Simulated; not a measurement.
## MoPd: the effect of functional

MoPd:

```
Pd Mo
1.0
     2.81240    0.00000    0.00000
    -1.40620    2.43561    0.00000
     0.00000    0.00000    4.59661
Pd Mo
1 1
Direct
  0.33333 0.66667 0.00000
  0.66667 0.33333 0.50000
```

The cell comes from a database or a generator and needn't be the stable form of this composition.

The cell isn't the ideal one: volume scaled by 1.02.

Alike in all runs:

- Program: an electronic-structure code
- Task: single point
- Potentials or basis: built-in PAW
- k mesh: 11 × 11 × 6
- Occupations: fermi-dirac, width 0.05 eV
- Spin: no spin polarisation

Problem. One run gave: pressure -19.1 GPa. Which functional did it use?
A. PBEsol
B. r2SCAN
C. LDA

Solution. C.

| functional | cutoff | pressure (GPa) |
| --- | --- | --- |
| LDA | 420 eV (not typed: the program's choice for these potentials) | -19.1 |
| PBEsol | 420 eV (not typed: the program's choice for these potentials) | -14.3 |
| r2SCAN | 500 eV (not typed: the program's choice for these potentials) | -10.3 |

Caveats: the PAW data sets come from PBE, with cores solved anew for the run's functional, which leaves a small shift of forces and pressure.

Wall times with 2 atoms in the input: LDA single point, 2.7 s; PBEsol single point, 4.1 s; r2SCAN single point, 5.5 s. They ran on one thread of Intel Xeon at 2.3 GHz. This isn't a like-for-like benchmark. The hosts were shared, so the times are rough. The program was a development build.
